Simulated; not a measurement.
# Ag: scans of the energy surface, part 3 of 3

This session takes Ag and sets out to disturb the structure and relax it again.

DFT PBE, scalar-relativistic, plane waves, PAW.

## Step 10: Relaxation of the disturbed structure

Input file input.yaml:

```yaml
crystal:
  lattice:
    - [0.0601361088, 1.9191023775, 2.0598624468]
    - [2.076777869, -0.356716697, 2.4767152527]
    - [1.6911398387, 1.9503171531, 0.0289213332]
  atoms:
    - { symbol: Ag, position: [0.0, 0.0, 0.0] }
basis:
  ecutwfc: 420
kpoints:
  mp_grid: { grid: [14, 14, 14] }
hamiltonian:
  xc: pbe
scf:
  occupations: { method: gaussian, width: 0.15 }
output:
  forces: true
  stress: true
  eigenvalues: true
  write_density: true
  write_potential: true
  elf: true
  volumetric_format: npy
relax:
  adjacent_minimum: "off"
  f_tol: 0.01
  max_steps: 80
  cell: { stress_tol: 0.1 }
```

Started as:

```sh
$ dft run input.yaml --threads 2 --pin off --max-ram 5120MiB --backend cpu --events-out ev --progress --plain --runs-dir out
```

Log:

```text
Warning: RAYON_NUM_THREADS=2 ignored (pool sized by the plan → 2); use --threads N
Engine: dft, x86_64-unknown-linux-gnu
Pseudopotentials: kind: paw
Pseudopotential: Ag, paw, valence charge 19, recommended cutoff 420 eV (normal), Ag.paw
Functional definition: PBE
  parameter kappa = 0.804
  parameter beta = 0.06672455060314922
  exchange = pbe_x(kappa = kappa, mu = beta*pi^2/3)
  correlation = pbe_c(beta = beta)
Crystal: 1 atoms, lattice volume = 17.218 Å³
Basis set: ecut = 420 eV, 343 PW (Γ), exchange–correlation on 40×48×36 points (8 copies of the dense FFT grid, shifted against one another)
Bands: 14, of which v1, the nominal top of the filled ones, is band 10 counted from 1 (9 counted from 0)
Symmetry: 2 space group operations
Space group: P-1 (ITA 2), of the structure as read, at distance tolerance 2.6e-5 Å
k-points: 1376 of 2744
Non-local potential: Ag, projectors of the file, l = 0: 3, l = 1: 2, l = 2: 2, l = 3: 1
PAW form: soft (Blöchl's): semilocal exchange-correlation on the pseudo side does not see the compensation charge
PAW one-centre angular grid: Ag, 590 points (default); XC on 64 Gauss nodes
Initial density: superposition of atomic densities (neutral atoms: chi_scale 0, normalization atom), corrected by the library's trained network
Initial wavefunctions: pseudopotential atomic-orbital guess
Functional: x = pbe(κ = 0.804, μ = 0.2195149727645171), c = pbe(β = 0.06672455060314922)
SCF iter   1: F=—  HF=-7590.213008 eV  |F-HF|=—  |Δ(HF+E_count)|=         —  Δρ=1.40e-3  dr2=5.70e-5  ethr=1.77e-3  ⟨swp⟩=4.5  Hψ=93555  notcnv=0
preconditioner: auto → none  [metal: Δε(μ)=0.011 eV  Ē_g=16.542 eV  σ=0.150 eV  W_gap=0.04  n_scr=2 (ndim 8)  ℏωp=29.7 eV  f_vac=0.000  D(μ)=0.23/eV (n_scr^D=0)  sad-step TF]
SCF iter   2: F=—  HF=-7590.213181 eV  |F-HF|=—  |Δ(HF+E_count)|=   1.73e-4  Δρ=7.79e-4  dr2=1.99e-5  ethr=3.00e-7  ⟨swp⟩=2.8  Hψ=41890  notcnv=0
SCF iter   3: F=—  HF=-7590.213212 eV  |F-HF|=—  |Δ(HF+E_count)|=   3.18e-5  Δρ=2.75e-4  dr2=1.06e-5  ethr=1.05e-7  ⟨swp⟩=2.0  Hψ=26290  notcnv=0
SCF iter   4: F=—  HF=-7590.213209 eV  |F-HF|=—  |Δ(HF+E_count)|=   3.18e-6  Δρ=4.82e-5  dr2=2.28e-7  ethr=5.58e-8  ⟨swp⟩=2.2  Hψ=26631  notcnv=0
iter 5 did not close the SCF: its close was put off for the readings that it lacked (scf_convergence_deferred on its scf_iter line)
SCF iter   5: F=-7590.213209 eV  HF=-7590.213209 eV  |F-HF|=2.93e-10  |Δ(HF+E_count)|=   8.82e-8  Δρ=1.07e-5  dr2=1.23e-8  ethr=1.20e-9  ⟨swp⟩=2.1  Hψ=26913  notcnv=0
SCF iter   6: F=-7590.213209 eV  HF=-7590.213209 eV  |F-HF|=3.86e-9  |Δ(HF+E_count)|=   5.04e-9  Δρ=5.98e-6  dr2=5.44e-9  ethr=6.49e-11  ⟨swp⟩=5.6  Hψ=96918  notcnv=0
SCF 1 converged in 6 iterations: F = -7590.213209 eV  dr2 = 5.44e-9
relax step   1: F+E_penalty+E_count = -7590.21320929 eV  Δ(F+E_penalty+E_count) = +0.000e0 eV  max|allowed force component| = 0.000e0 eV/Å  Δτ_max = 0.0000 Å  P = +15.549 GPa  Ω = 17.218 Å³  (6 SCF iters, dr2 threshold 1.00e-7 eV, accepted)
Crystal: 1 atoms, lattice volume = 18.210 Å³
Basis set: ecut = 420 eV, 361 PW (Γ), exchange–correlation on 40×48×36 points (8 copies of the dense FFT grid, shifted against one another)
Initial density: handed on by an earlier stage of this run
Initial wavefunctions: those handed on with the density
iter 1 solved again at ethr=2.03e-5 eV; its pass at ethr=3.10e-3 eV (dr2=3.86e-3 eV) is discarded
SCF iter   1: F=—  HF=-7590.394419 eV  |F-HF|=—  |Δ(HF+E_count)|=         —  Δρ=4.83e-3  dr2=3.93e-3  ethr=2.03e-5  ⟨swp⟩=2.2  Hψ=135947  notcnv=0
preconditioner: auto → none  [metal: Δε(μ)=0.007 eV  Ē_g=15.912 eV  σ=0.150 eV  W_gap=0.03  n_scr=4 (ndim 8)  ℏωp=28.9 eV  f_vac=0.000  D(μ)=0.19/eV (n_scr^D=0)]
SCF iter   2: F=—  HF=-7590.393699 eV  |F-HF|=—  |Δ(HF+E_count)|=   7.20e-4  Δρ=2.83e-3  dr2=7.40e-4  ethr=2.03e-5  ⟨swp⟩=2.0  Hψ=26991  notcnv=0
SCF iter   3: F=—  HF=-7590.393536 eV  |F-HF|=—  |Δ(HF+E_count)|=   1.63e-4  Δρ=1.08e-3  dr2=8.99e-5  ethr=3.89e-6  ⟨swp⟩=2.2  Hψ=27578  notcnv=0
SCF iter   4: F=—  HF=-7590.393528 eV  |F-HF|=—  |Δ(HF+E_count)|=   8.48e-6  Δρ=1.31e-4  dr2=1.05e-6  ethr=4.73e-7  ⟨swp⟩=1.8  Hψ=29398  notcnv=0
SCF iter   5: F=-7590.393529 eV  HF=-7590.393529 eV  |F-HF|=6.28e-10  |Δ(HF+E_count)|=   7.68e-7  Δρ=6.71e-6  dr2=4.43e-9  ethr=5.26e-10  ⟨swp⟩=8.0  Hψ=127836  notcnv=0
SCF 2 converged in 5 iterations: F = -7590.393529 eV  dr2 = 4.43e-9
relax step   2: F+E_penalty+E_count = -7590.39352861 eV  Δ(F+E_penalty+E_count) = -1.803e-1 eV  max|allowed force component| = 0.000e0 eV/Å  Δτ_max = 0.0000 Å  P = +4.138 GPa  Ω = 18.210 Å³  energy of the carried Pulay correction = -5.494e-4 eV  (5 SCF iters, dr2 threshold 1.00e-7 eV, accepted)
Crystal: 1 atoms, lattice volume = 18.030 Å³
Basis set: ecut = 420 eV, 353 PW (Γ), exchange–correlation on 40×48×36 points (8 copies of the dense FFT grid, shifted against one another)
iter 1 solved again at ethr=5.13e-6 eV; its pass at ethr=3.10e-3 eV (dr2=9.74e-4 eV) is discarded
SCF iter   1: F=—  HF=-7590.475097 eV  |F-HF|=—  |Δ(HF+E_count)|=         —  Δρ=2.71e-3  dr2=9.19e-4  ethr=5.13e-6  ⟨swp⟩=1.8  Hψ=139798  notcnv=0
preconditioner: auto → none  [metal: Δε(μ)=0.018 eV  Ē_g=15.837 eV  σ=0.150 eV  W_gap=0.07  n_scr=6 (ndim 8)  ℏωp=29.0 eV  f_vac=0.000  D(μ)=0.31/eV (n_scr^D=0)]
SCF iter   2: F=—  HF=-7590.475097 eV  |F-HF|=—  |Δ(HF+E_count)|=   3.42e-7  Δρ=1.47e-3  dr2=1.90e-4  ethr=4.84e-6  ⟨swp⟩=2.1  Hψ=26448  notcnv=0
SCF iter   3: F=—  HF=-7590.475107 eV  |F-HF|=—  |Δ(HF+E_count)|=   1.06e-5  Δρ=6.69e-4  dr2=5.02e-5  ethr=1.00e-6  ⟨swp⟩=2.3  Hψ=28788  notcnv=0
SCF iter   4: F=—  HF=-7590.475110 eV  |F-HF|=—  |Δ(HF+E_count)|=   2.09e-6  Δρ=7.47e-5  dr2=2.47e-7  ethr=2.64e-7  ⟨swp⟩=2.5  Hψ=26564  notcnv=0
SCF iter   5: F=-7590.475110 eV  HF=-7590.475110 eV  |F-HF|=3.19e-10  |Δ(HF+E_count)|=   1.21e-7  Δρ=2.53e-6  dr2=2.60e-10  ethr=5.26e-10  ⟨swp⟩=7.9  Hψ=118252  notcnv=0
SCF 3 converged in 5 iterations: F = -7590.475110 eV  dr2 = 2.60e-10
relax step   3: F+E_penalty+E_count = -7590.47510967 eV  Δ(F+E_penalty+E_count) = -8.158e-2 eV  max|allowed force component| = 0.000e0 eV/Å  Δτ_max = 0.0000 Å  P = +1.806 GPa  Ω = 18.030 Å³  energy of the carried Pulay correction = -5.567e-4 eV  (5 SCF iters, dr2 threshold 1.00e-7 eV, accepted)
[... from here on, the SCF cycles and remarks between the steps are left out ...]
relax step   4: F+E_penalty+E_count = -7590.51818771 eV  Δ(F+E_penalty+E_count) = -4.308e-2 eV  max|allowed force component| = 0.000e0 eV/Å  Δτ_max = 0.0000 Å  P = +1.562 GPa  Ω = 17.747 Å³  energy of the carried Pulay correction = -5.004e-4 eV  (5 SCF iters, dr2 threshold 1.00e-7 eV, accepted)
relax step   5: F+E_penalty+E_count = -7590.54251600 eV  Δ(F+E_penalty+E_count) = -2.433e-2 eV  max|allowed force component| = 0.000e0 eV/Å  Δτ_max = 0.0000 Å  P = +0.060 GPa  Ω = 17.826 Å³  energy of the carried Pulay correction = -5.927e-4 eV  (5 SCF iters, dr2 threshold 1.00e-7 eV, accepted)
relax step   6: F+E_penalty+E_count = -7590.54333687 eV  Δ(F+E_penalty+E_count) = -8.209e-4 eV  max|allowed force component| = 0.000e0 eV/Å  Δτ_max = 0.0000 Å  P = -0.315 GPa  Ω = 17.768 Å³  energy of the carried Pulay correction = -6.009e-4 eV  (5 SCF iters, dr2 threshold 1.00e-7 eV, accepted)
relax step   7: F+E_penalty+E_count = -7590.54760290 eV  Δ(F+E_penalty+E_count) = -4.266e-3 eV  max|allowed force component| = 0.000e0 eV/Å  Δτ_max = 0.0000 Å  P = +0.368 GPa  Ω = 17.681 Å³  energy of the carried Pulay correction = -5.386e-4 eV  (5 SCF iters, dr2 threshold 1.00e-7 eV, accepted)
relax step   8: F+E_penalty+E_count = -7590.54764546 eV  Δ(F+E_penalty+E_count) = -4.255e-5 eV  max|allowed force component| = 0.000e0 eV/Å  Δτ_max = 0.0000 Å  P = -0.051 GPa  Ω = 17.752 Å³  energy of the carried Pulay correction = -5.740e-4 eV  (4 SCF iters, dr2 threshold 1.00e-7 eV, accepted)
relax step   9: F+E_penalty+E_count = -7590.55246791 eV  Δ(F+E_penalty+E_count) = -4.822e-3 eV  max|allowed force component| = 0.000e0 eV/Å  Δτ_max = 0.0000 Å  P = +0.559 GPa  Ω = 17.752 Å³  stress off target by 1.51e0 GPa  SCF on the basis re-selected at this cell (its energy is not comparable with the rows above)  (6 SCF iters)
relax step  10: F+E_penalty+E_count = -7590.55413000 eV  Δ(F+E_penalty+E_count) = -1.662e-3 eV  max|allowed force component| = 0.000e0 eV/Å  Δτ_max = 0.0000 Å  P = +0.126 GPa  Ω = 17.825 Å³  energy of the carried Pulay correction = -2.991e-5 eV  (4 SCF iters, dr2 threshold 1.00e-7 eV, accepted)
relax step  11: F+E_penalty+E_count = -7590.55462884 eV  Δ(F+E_penalty+E_count) = -4.988e-4 eV  max|allowed force component| = 0.000e0 eV/Å  Δτ_max = 0.0000 Å  P = +0.021 GPa  Ω = 17.841 Å³  energy of the carried Pulay correction = -3.698e-5 eV  (4 SCF iters, dr2 threshold 1.00e-7 eV, accepted)
relax step  12: F+E_penalty+E_count = -7590.55465298 eV  Δ(F+E_penalty+E_count) = -2.414e-5 eV  max|allowed force component| = 0.000e0 eV/Å  Δτ_max = 0.0000 Å  P = -0.002 GPa  Ω = 17.846 Å³  energy of the carried Pulay correction = -3.874e-5 eV  (4 SCF iters, dr2 threshold 4.26e-8 eV, accepted)
iter 1 solved again at ethr=3.56e-9 eV; its pass at ethr=3.10e-3 eV (dr2=6.76e-7 eV) is discarded
SCF iter   1: F=—  HF=-7590.554663 eV  |F-HF|=—  |Δ(HF+E_count)|=         —  Δρ=9.27e-5  dr2=1.95e-7  ethr=3.56e-9  ⟨swp⟩=3.1  Hψ=148893  notcnv=0
SCF iter   2: F=—  HF=-7590.554665 eV  |F-HF|=—  |Δ(HF+E_count)|=   2.25e-6  Δρ=4.31e-5  dr2=3.58e-8  ethr=1.03e-9  ⟨swp⟩=1.9  Hψ=29339  notcnv=0
SCF iter   3: F=—  HF=-7590.554666 eV  |F-HF|=—  |Δ(HF+E_count)|=   5.64e-7  Δρ=6.66e-6  dr2=4.22e-9  ethr=1.88e-10  ⟨swp⟩=2.4  Hψ=30504  notcnv=0
SCF iter   4: F=—  HF=-7590.554666 eV  |F-HF|=—  |Δ(HF+E_count)|=   3.64e-9  Δρ=2.74e-6  dr2=2.05e-10  ethr=2.22e-11  ⟨swp⟩=2.2  Hψ=27432  notcnv=0
SCF iter   5: F=-7590.554666 eV  HF=-7590.554666 eV  |F-HF|=2.64e-11  |Δ(HF+E_count)|=   2.70e-9  Δρ=3.01e-7  dr2=2.83e-12  ethr=1.00e-12  ⟨swp⟩=5.0  Hψ=71779  notcnv=0
SCF 13 converged in 5 iterations: F = -7590.554666 eV  dr2 = 2.83e-12
relax step  13: F+E_penalty+E_count = -7590.55466592 eV  Δ(F+E_penalty+E_count) = -1.295e-5 eV  max|allowed force component| = 0.000e0 eV/Å  Δτ_max = 0.0000 Å  P = -0.007 GPa  Ω = 17.846 Å³  stress off target by 4.03e-2 GPa  SCF on the basis re-selected at this cell (its energy is not comparable with the rows above)  (5 SCF iters)
basis re-selected at this cell: Δ(F+E_penalty+E_count) = -1.295e-5 eV, ΔP = -0.005 GPa vs the last step (what re-selecting the basis moved, of the pressure what is left beyond the Pulay correction that the steps carried, after the strain that the cell walked since its last selection, with what the two solves' SCF thresholds leave and, on support functions, any second-order correction that the steps lacked; it is no measure of the basis error at this ecutwfc). This SCF's stress stands 4.03e-2 GPa from its target on what of the cell is left free (relax.cell.stress_tol is 1.00e-1 GPa) and its largest allowed force component is 0.00e0 eV/Å (relax.f_tol is 1.00e-2 eV/Å): within both
SCF converged after 5 iterations
Free energy (F): -7590.554666 eV
Harris-Foulkes:  -7590.554666 eV  (|F-HF|=2.64e-11)
Internal energy: -7590.551377 eV  (E = F + TS)
E sigma→0 (E₀):  -7590.553022 eV
Entropy (-TS):   -0.003289 eV (-3.289 meV/atom)
Fermi energy:    16.288897 eV
--- Per-component energies (eV) ---
  E_band       = -250.810966
  E_kinetic    = 526.978153
  E_local      = -2264.667002  (includes V_loc(G=0)·N_el)
  E_nonlocal   = 80.046493
  E_hartree    = 1026.528349
  E_xc         = -184.721225
  E_vxc        = -234.694516  (∫ρ·V_xc dr)
  E_paw        = -3902.021471  (= ΣΔE_a)
  E_vpaw       = -411.531093  (= ΣTr[D̂ρ^β])
  E_aug_tail   = 0.000328  (compensation charges beyond the density's cutoff)
  E_ewald      = -2872.695001
  E_smearing   = -0.003289  (= −TS)
  E_closure    = -0.000000  (closes the sum)
  Σ components = -7590.554666   (vs F -7590.554666, Δ=0.00e0)
--- Forces (eV/Å), atoms counted from 1 ---
  atom   1  Ag     0.00000000     0.00000000     0.00000000
  max |Σ_I F_I| component: 0.00e0 eV/Å
--- Stress (GPa, compression-positive) ---
       -0.030297       0.014657      -0.017109
        0.014657       0.003045      -0.006083
       -0.017109      -0.006083       0.005944
  P = ⅓ Tr σ = -0.0071 GPa (-0.071 kbar)
--- Band table (eV; the first three rows and the last of 1376) ---
  k-point 0: bands = ["-75.4943", "-38.8998", "-38.8997", "-38.8997", "8.9007", "11.7239", "11.7295", "11.7309", "12.6830", "12.6889", "32.1442", "35.4527", "35.4661", "35.4755"]
  k-point 1: bands = ["-75.4936", "-38.9066", "-38.9008", "-38.9008", "9.0544", "11.6969", "11.7658", "11.7705", "12.6682", "12.6738", "32.1368", "34.2474", "35.4994", "35.5120"]
  k-point 2: bands = ["-75.4917", "-38.9257", "-38.9037", "-38.9037", "9.4851", "11.6396", "11.8598", "11.8649", "12.6519", "12.6565", "31.0564", "33.0381", "35.5784", "35.5903"]
  k-point 1375: bands = ["-75.4806", "-39.0362", "-38.9208", "-38.9205", "10.2438", "11.7053", "11.7126", "13.4223", "13.4251", "16.0652", "19.7162", "31.4042", "33.6906", "33.7158"]
--- Relaxed structure (11 steps of the walk, 11 accepted, 2 SCFs on fresh bases) ---
  F+E_penalty+E_count = -7590.55466592 eV   max|allowed force component| = 0.000e0 eV/Å   (the final SCF, on the basis selected at the relaxed cell)
  cell:  # Å, volume = 17.8458 Å³
    - [0.00010959791138320796, 2.073689355638419, 2.073530948143533]
    - [2.076073417290687, -9.804493282306037e-5, 2.0736311335654265]
    - [2.0749770034986543, 2.0732988125492033, 0.0004140189451838777]
  atoms:
    - { symbol: Ag, position: [0.0, 0.0, 0.0] }
```

Wall time 3.4 min (2 threads of AMD EPYC (Zen 3), shared host); peak memory 0.67 GiB.

Relaxation path:

```
step  energy from step 1 (eV/cell)  largest force component (eV/Å)  pressure (GPa)  volume (Å³)
   1                        0.0000                          0.0000           15.55        17.22
   2                       -0.1803                          0.0000            4.14        18.21
   3                       -0.2619                          0.0000            1.81        18.03
   4                       -0.3050                          0.0000            1.56        17.75
   5                       -0.3293                          0.0000            0.06        17.83
   6                       -0.3301                          0.0000           -0.32        17.77
   7                       -0.3344                          0.0000            0.37        17.68
   8                       -0.3344                          0.0000           -0.05        17.75
   9                       -0.3393                          0.0000            0.56        17.75
  10                       -0.3409                          0.0000            0.13        17.82
  11                       -0.3414                          0.0000            0.02        17.84
  12                       -0.3414                          0.0000            0.00        17.85
  13                       -0.3415                          0.0000           -0.01        17.85
```

Step 1 is the start. Steps 9, 13 each repeat the geometry before them on a plane-wave basis chosen anew, so the energy can jump there without any move.

|  | before | after | change |
| --- | --- | --- | --- |
| a (Å) | 2.816 | 2.933 | +4.1 % |
| b (Å) | 3.252 | 2.934 | -9.8 % |
| c (Å) | 2.582 | 2.933 | +13.6 % |
| α (°) | 69.88 | 59.96 | -14.2 % |
| β (°) | 57.52 | 60.00 | +4.3 % |
| γ (°) | 60.26 | 60.02 | -0.4 % |
| volume (Å³/atom) | 17.22 | 17.85 | +3.6 % |
| shortest distance (Å) | 2.582 | 2.932 | +13.6 % |
| space group (0.01 Å) | P-1 | Fm-3m | changed |

Axes a, b and c in the maps are those of this run's conventional cell (a, b, c = 4.151, 4.147, 4.147 Å).

Density in a lattice plane of the grid's cell (edges 4.15 and 4.15 Å, at 0.000 of the third edge), which holds Ag.

Ten even steps from ' ' (0.09 e/Å³) to '@' (21.11 e/Å³):
```
%%##++--..                              ..--++##
++==--::                                  ::--==
::::..                                      ..::
                                                
                                                
                                                
                    ..::::::..                  
                  ::--==++==--::                
                ..--++##%%##++--..              
                ..--**%%@@%%**--..              
                ..--++##%%##++--..              
                  ::--==++==--::                
                    ..::::::..                  
                                                
                                                
                                                
::::..                                      ..::
++==--::                                  ::--==
%%##++--..                              ..--++##
@@%%**--..                              ..--**%%
```
Columns run along the first of these edges and rows up along the second, over one cell in 24 and 20 even steps from the bottom left corner. Atoms in the plane (fractional): Ag at (0.00, 0.00), Ag at (0.50, 0.50).

ELF in the same plane.

Ten even steps from '0' (0.16) to '9' (0.87):
```
987542100000000000124578
766431000000000000013466
554321000000000000012345
332100000000000000000123
110000000001110000000001
000000000123332100000000
000000012345554321000000
000000013466766431000000
000000124578987542100000
000000134679997643100000
000000124578987542100000
000000013466766431000000
000000012345554321000000
000000000123332100000000
110000000001110000000001
332100000000000000000123
554321000000000000012345
766431000000000000013466
987542100000000000124578
997643100000000000134679
```
Columns run along the first of these edges and rows up along the second, over one cell in 24 and 20 even steps from the bottom left corner. Atoms in the plane (fractional): Ag at (0.00, 0.00), Ag at (0.50, 0.50).

Both are smooth fields of the valence electrons: close to the nuclei they are not physical.

## Step 11: Summary of results

What follows sums up all 3 parts. Changes of volume or cell count from the first structure of part 1.

| quantity | value |
| --- | --- |
| cost of the disturbance (test of stability by relaxation, step 3) | 61.3 meV/atom |
| end of the relaxation, from the reference (test of stability by relaxation, step 3) | -0.0 meV/atom |
| final space group (test of stability by relaxation, step 3) | Fm-3m (tolerance 0.05 Å; reference Fm-3m) |
| volume change (test of stability by relaxation, step 3) | +0.07 % |
| cost of the disturbance (symmetry broken, then relaxed, step 7) | 341.5 meV/atom |
| end of the relaxation, from the reference (symmetry broken, then relaxed, step 7) | -0.0 meV/atom |
| final space group (symmetry broken, then relaxed, step 7) | Fm-3m (tolerance 0.05 Å; reference Fm-3m) |
| volume change (symmetry broken, then relaxed, step 7) | +0.08 % |
| step 6, run with scf.algorithm density_mixing, preconditioner kerker_dos, eigensolver.kind davidson (against step 5) | 0.0 meV/atom |
| step 9, run with ecutwfc 400 eV (against step 8) | +0.5 meV/atom |

What this shows: Test of stability by relaxation, step 3: it comes back to the reference (within 1.5 meV/atom), so the structure resists this disturbance. Symmetry broken, then relaxed, step 7: it comes back to the reference (within 1.5 meV/atom), so the structure resists this disturbance.
